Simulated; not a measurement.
# SbAs: single points about a listed cell

Aim: see how energy, forces, stress and gap of SbAs answer to moves of single atoms, random distortions, further strains and shifts, swapped elements, distortions that keep the symmetry. Nothing is relaxed unless a step says so.

Program: an electronic-structure code. Level of theory: DFT PBE, scalar-relativistic, plane waves, PAW. These are calculated values, not measurements.

## 1. The starting structure

Symmetry: R3m, No. 160, trigonal system. Conventional cell: a = 4.065 Å, b = 4.065 Å, c = 11.150 Å, α = 90.00°, β = 90.00°, γ = 120.00°. Sb (site symmetry 3m) has 3 As at 2.73 Å as nearest neighbours. Around As (site symmetry 3m) lie 3 Sb at 2.73 Å.

As a file:

```cif
data_structure
_symmetry_space_group_name_H-M 'R3m:H'
_symmetry_Int_Tables_number 160
_cell_length_a 4.0654
_cell_length_b 4.0654
_cell_length_c 11.1498
_cell_angle_alpha 90.000
_cell_angle_beta 90.000
_cell_angle_gamma 120.000
_cell_volume 159.59
loop_
_atom_site_label
_atom_site_type_symbol
_atom_site_symmetry_multiplicity
_atom_site_Wyckoff_symbol
_atom_site_fract_x
_atom_site_fract_y
_atom_site_fract_z
_atom_site_occupancy
Sb1 Sb 3 a 0.66667 0.33333 0.10423 1
As1 As 3 a 0.00000 0.00000 0.22910 1
```

The structure comes from the Materials Project (structure only).

## 2. A distortion that keeps the symmetry

What differs from the listed cell: strain xx, yy, zz, yz, xz, xy = +6.0, +6.0, -3.0, +0.0, +0.0, +0.0 %; atoms moved by 0.03 Å root mean square, at most 0.03 Å.

input.yaml

```yaml
crystal:
  lattice:
    - [2.1548192592, 1.2440854794, 3.6053566326]
    - [-2.1548192592, 1.2440854794, 3.6053566326]
    - [0.0, -2.4881709587, 3.6053566326]
  atoms:
    - { symbol: Sb, position: [0.2317890453, 0.2317890453, 0.2317890453] }
    - { symbol: As, position: [0.7682089547, 0.7682089547, 0.7682089547] }
basis:
  ecutwfc: 420
kpoints:
  mp_grid: { grid: [12, 12, 12] }
hamiltonian:
  xc: pbe
scf:
  occupations: { method: gaussian, width: 0.1 }
output:
  forces: true
  stress: true
  eigenvalues: true
  populations: true
```

Output, shortened:

```text
Warning: RAYON_NUM_THREADS=1 ignored (pool sized by the plan → 1); use --threads N
[...]
Pseudopotentials: kind: paw
Pseudopotential: Sb, paw, valence charge 15, recommended cutoff 420 eV (normal), Sb.paw
Pseudopotential: As, paw, valence charge 15, recommended cutoff 420 eV (normal), As.paw
Functional definition: PBE
[...]
Crystal: 2 atoms, lattice volume = 57.991 Å³
Basis set: ecut = 420 eV, 1135 PW (Γ), exchange–correlation on 60×60×60 points (8 copies of the dense FFT grid, shifted against one another)
Bands: 19, of which v1, the nominal top of the filled ones, is band 15 counted from 1 (14 counted from 0)
Symmetry: 6 space group operations
Space group: R3m (ITA 160), of the structure as read, at distance tolerance 3.9e-5 Å
k-points: 189 of 1728 (time reversal used)
[...]
SCF iter   1: F=—  HF=-11340.538469 eV  |F-HF|=—  |Δ(HF+E_count)|=         —  Δρ=1.99e-3  dr2=3.36e-3  ethr=1.77e-3  ⟨swp⟩=5.7  Hψ=17584  notcnv=0
[...]
SCF iter   7: F=-11340.536871 eV  HF=-11340.536871 eV  |F-HF|=7.82e-9  |Δ(HF+E_count)|=   2.16e-7  Δρ=6.42e-6  dr2=3.07e-8  ethr=3.33e-10  ⟨swp⟩=6.0  Hψ=17302  notcnv=0
[...]
SCF converged after 7 iterations
Free energy (F): -11340.536871 eV
[...]
E sigma→0 (E₀):  -11340.536599 eV
Entropy (-TS):   -0.000544 eV (-0.272 meV/atom)
Fermi energy:    8.405899 eV
[...]
--- Forces (eV/Å), atoms counted from 1 ---
  atom   1  Sb     0.00000000    -0.00000000    -0.33118236
  atom   2  As     0.00000000     0.00000000     0.33118933
[...]
--- Stress (GPa, compression-positive) ---
       -6.014801       0.000000       0.000000
       -0.000000      -6.014801       0.000000
        0.000000       0.000000      -2.443867
  P = ⅓ Tr σ = -4.8245 GPa (-48.245 kbar)
--- Band table (eV; the first three rows and the last of 189) ---
  k-point 0: bands = ["-27.2312", "-27.2312", "-27.2161", "-27.2161", "-27.2096", "-20.7400", "-20.7400", "-20.7187", "-20.7187", "-20.7136", "-4.1941", "2.7284", "6.7774", "6.7774", "7.0697", "10.7207", "11.3932", "11.3932", "14.3086"]
[...]
--- Löwdin populations: 2 sites ---
  site symbol       q [e]
     0     Sb     14.6916
     1     As     15.2492
  spilling = 0.001975 (of n_electrons = 30.000000)
```

It took 15 s on 1 thread of an x86-64 CPU, shared host; peak memory 0.55 GiB.

Site by site:

```
atom  Löwdin electrons
 Sb1             14.69
 As2             15.25
```

## 3. A change within a subgroup

Against the listed cell: strain xx, yy, zz, yz, xz, xy = -0.1, +0.7, +0.2, +0.6, -1.0, +0.7 %; atoms moved by 0.06 Å root mean square, at most 0.06 Å.

input.yaml

```yaml
crystal:
  lattice:
    - [2.0018215493, 1.2184911906, 3.7093569721]
    - [-2.0589721063, 1.1887322559, 3.7500112546]
    - [-0.054347272, -2.342889199, 3.7093693043]
  atoms:
    - { symbol: Sb, position: [0.2327991179, 0.2121664074, 0.2327991179] }
    - { symbol: As, position: [0.7671988821, 0.7878315926, 0.7671988821] }
basis:
  ecutwfc: 420
kpoints:
  mp_grid: { grid: [12, 12, 12] }
hamiltonian:
  xc: pbe
scf:
  occupations: { method: gaussian, width: 0.1 }
output:
  forces: true
  stress: true
  eigenvalues: true
```

Output, shortened:

```text
Warning: 1 symmetry operations that the atoms keep within the bar at which the run's group was sought (crystal.symmetry.tolerance 1.0e-5, or twice it) were not taken beside the 1 unitary ones that the detection took (of a slab, those that keep its plane). If the more symmetric cell is [...]
Warning: RAYON_NUM_THREADS=1 ignored (pool sized by the plan → 1); use --threads N
[...]
Pseudopotentials: kind: paw
Pseudopotential: Sb, paw, valence charge 15, recommended cutoff 420 eV (normal), Sb.paw
Pseudopotential: As, paw, valence charge 15, recommended cutoff 420 eV (normal), As.paw
Functional definition: PBE
[...]
Crystal: 2 atoms, lattice volume = 53.606 Å³
Basis set: ecut = 420 eV, 1031 PW (Γ), exchange–correlation on 60×60×60 points (8 copies of the dense FFT grid, shifted against one another)
Bands: 19, of which v1, the nominal top of the filled ones, is band 15 counted from 1 (14 counted from 0)
Symmetry: 1 space group operations
Space group: P1 (ITA 1), of the structure as read, at distance tolerance 3.8e-5 Å
k-points: 868 of 1728 (time reversal used)
[...]
SCF iter   1: F=—  HF=-11340.604756 eV  |F-HF|=—  |Δ(HF+E_count)|=         —  Δρ=1.90e-3  dr2=2.74e-3  ethr=1.77e-3  ⟨swp⟩=5.6  Hψ=81182  notcnv=0
[...]
SCF iter   7: F=-11340.603542 eV  HF=-11340.603542 eV  |F-HF|=6.49e-9  |Δ(HF+E_count)|=   1.20e-7  Δρ=6.13e-6  dr2=2.90e-8  ethr=3.33e-10  ⟨swp⟩=6.0  Hψ=77930  notcnv=0
[...]
SCF converged after 7 iterations
Free energy (F): -11340.603542 eV
[...]
E sigma→0 (E₀):  -11340.602997 eV
Entropy (-TS):   -0.001090 eV (-0.545 meV/atom)
Fermi energy:    9.826698 eV
[...]
--- Forces (eV/Å), atoms counted from 1 ---
  atom   1  Sb    -0.18711561     0.10809320     0.61197809
  atom   2  As     0.18711303    -0.10809171    -0.61196579
[...]
--- Stress (GPa, compression-positive) ---
        2.358710      -0.353654      -0.023104
       -0.353654       1.950908       0.013789
       -0.023103       0.013789       2.153102
  P = ⅓ Tr σ = 2.1542 GPa (21.542 kbar)
--- Band table (eV; the first three rows and the last of 868) ---
  k-point 0: bands = ["-26.1503", "-26.1499", "-26.1342", "-26.1262", "-26.1207", "-19.6211", "-19.6194", "-19.5861", "-19.5794", "-19.5734", "-3.8271", "4.3181", "7.7066", "7.7677", "8.0053", "11.3630", "12.4161", "12.6479", "15.7043"]
[...]
```

Run time: 49 s. Hardware: 1 thread of an x86-64 CPU, shared host; peak memory 1.1 GiB.

Sizes of the forces (eV/Å): Sb1 0.65, As2 0.65.

## 4. One atom moved

Against the listed cell: atom 1 (Sb) moved by 0.23 Å.

input.yaml

```yaml
crystal:
  lattice:
    - [2.0327141219, 1.1735880455, 3.7165943]
    - [-2.0327141219, 1.1735880455, 3.7165943]
    - [0.0, -2.3471760909, 3.7165943]
  atoms:
    - { symbol: Sb, position: [0.2610517007, 0.2610517007, 0.1651918286] }
    - { symbol: As, position: [0.77089959, 0.77089959, 0.77089959] }
basis:
  ecutwfc: 420
kpoints:
  mp_grid: { grid: [12, 12, 12] }
hamiltonian:
  xc: pbe
scf:
  occupations: { method: gaussian, width: 0.1 }
output:
  forces: true
  stress: true
  eigenvalues: true
```

Output, shortened:

```text
Warning: RAYON_NUM_THREADS=1 ignored (pool sized by the plan → 1); use --threads N
[...]
Pseudopotentials: kind: paw
Pseudopotential: Sb, paw, valence charge 15, recommended cutoff 420 eV (normal), Sb.paw
Pseudopotential: As, paw, valence charge 15, recommended cutoff 420 eV (normal), As.paw
Functional definition: PBE
[...]
Crystal: 2 atoms, lattice volume = 53.197 Å³
Basis set: ecut = 420 eV, 1027 PW (Γ), exchange–correlation on 60×60×60 points (8 copies of the dense FFT grid, shifted against one another)
Bands: 19, of which v1, the nominal top of the filled ones, is band 15 counted from 1 (14 counted from 0)
Symmetry: 2 space group operations
Space group: Cm (ITA 8), of the structure as read, at distance tolerance 3.8e-5 Å
k-points: 476 of 1728 (time reversal used)
[...]
SCF iter   1: F=—  HF=-11340.558383 eV  |F-HF|=—  |Δ(HF+E_count)|=         —  Δρ=1.77e-3  dr2=2.06e-3  ethr=1.77e-3  ⟨swp⟩=5.6  Hψ=44676  notcnv=0
[...]
SCF iter   7: F=-11340.557434 eV  HF=-11340.557434 eV  |F-HF|=2.26e-9  |Δ(HF+E_count)|=   6.02e-8  Δρ=5.31e-6  dr2=2.19e-8  ethr=3.33e-10  ⟨swp⟩=5.9  Hψ=39032  notcnv=0
[...]
SCF converged after 7 iterations
Free energy (F): -11340.557434 eV
[...]
E sigma→0 (E₀):  -11340.556651 eV
Entropy (-TS):   -0.001566 eV (-0.783 meV/atom)
Fermi energy:    9.848896 eV
[...]
--- Forces (eV/Å), atoms counted from 1 ---
  atom   1  Sb     0.00000000    -0.67532542     0.49315808
  atom   2  As     0.00000000     0.67532966    -0.49314781
[...]
--- Stress (GPa, compression-positive) ---
        3.472127       0.000000       0.000000
        0.000000       1.536520      -3.319853
        0.000000      -3.319852       1.109492
  P = ⅓ Tr σ = 2.0394 GPa (20.394 kbar)
--- Band table (eV; the first three rows and the last of 476) ---
  k-point 0: bands = ["-26.0445", "-26.0407", "-26.0387", "-26.0215", "-26.0206", "-19.5280", "-19.5262", "-19.5080", "-19.4962", "-19.4906", "-3.7335", "4.4131", "7.5837", "7.6907", "8.5797", "11.6353", "12.1459", "13.3298", "15.6439"]
[...]
```

Run time: 28 s. Hardware: 1 thread of an x86-64 CPU, shared host; peak memory 0.78 GiB.

## 5. One element swapped, cell strained: As → P, first probe

The change: P takes all sites of As, and lengths are scaled by 0.972 as a first guess of the size; strain xx, yy, zz, yz, xz, xy = -2.5, -2.5, +0.5, +0.0, +0.0, +0.0 %; atoms moved by 0.10 Å root mean square, at most 0.10 Å.

input.yaml

```yaml
crystal:
  lattice:
    - [1.9265282562, 1.1122816073, 3.63083138]
    - [-1.9265282562, 1.1122816073, 3.63083138]
    - [0.0, -2.2245632146, 3.63083138]
  atoms:
    - { symbol: Sb, position: [0.2380671945, 0.2380671945, 0.2380671945] }
    - { symbol: P, position: [0.7619308055, 0.7619308055, 0.7619308055] }
basis:
  ecutwfc: 420
kpoints:
  mp_grid: { grid: [6, 6, 6] }
hamiltonian:
  xc: pbe
scf:
  occupations: { method: gaussian, width: 0.1 }
output:
  forces: true
  stress: true
  eigenvalues: true
```

Output, shortened:

```text
Warning: RAYON_NUM_THREADS=1 ignored (pool sized by the plan → 1); use --threads N
[...]
Pseudopotentials: kind: paw
Pseudopotential: Sb, paw, valence charge 15, recommended cutoff 420 eV (normal), Sb.paw
Pseudopotential: P, paw, valence charge 5, recommended cutoff 420 eV (normal), P.paw
Functional definition: PBE
[...]
Crystal: 2 atoms, lattice volume = 46.682 Å³
Basis set: ecut = 420 eV, 919 PW (Γ), exchange–correlation on 60×60×60 points (8 copies of the dense FFT grid, shifted against one another)
Bands: 14, of which v1, the nominal top of the filled ones, is band 10 counted from 1 (9 counted from 0)
Symmetry: 6 space group operations
Space group: R3m (ITA 160), of the structure as read, at distance tolerance 3.6e-5 Å
k-points: 32 of 216 (time reversal used)
[...]
SCF iter   1: F=—  HF=-7239.944357 eV  |F-HF|=—  |Δ(HF+E_count)|=         —  Δρ=2.37e-3  dr2=3.03e-3  ethr=1.77e-3  ⟨swp⟩=6.0  Hψ=2681  notcnv=0
[...]
SCF iter   6: F=-7239.943097 eV  HF=-7239.943097 eV  |F-HF|=2.82e-9  |Δ(HF+E_count)|=   4.44e-8  Δρ=1.22e-5  dr2=7.98e-8  ethr=5.00e-10  ⟨swp⟩=5.0  Hψ=2499  notcnv=0
[...]
SCF converged after 6 iterations
Free energy (F): -7239.943097 eV
[...]
E sigma→0 (E₀):  -7239.940933 eV
Entropy (-TS):   -0.004329 eV (-2.165 meV/atom)
Fermi energy:    9.777480 eV
[...]
--- Forces (eV/Å), atoms counted from 1 ---
  atom   1  Sb     0.00000000     0.00000000    -0.74659946
  atom   2  P     -0.00000000     0.00000000     0.74662843
[...]
--- Stress (GPa, compression-positive) ---
        0.591827       0.000000       0.000000
        0.000000       0.591827      -0.000000
        0.000000      -0.000000      -5.210400
  P = ⅓ Tr σ = -1.3422 GPa (-13.422 kbar)
--- Band table (eV; the first three rows and the last of 32) ---
  k-point 0: bands = ["-19.7381", "-19.7381", "-19.7172", "-19.7138", "-19.7138", "-3.9172", "5.0654", "6.7510", "8.2582", "8.2582", "12.7302", "13.2119", "13.2119", "15.2683"]
[...]
```

Run time: 1.5 s. Hardware: 1 thread of an x86-64 CPU, shared host; peak memory 0.38 GiB.

(Continued in part 2 of 2.)
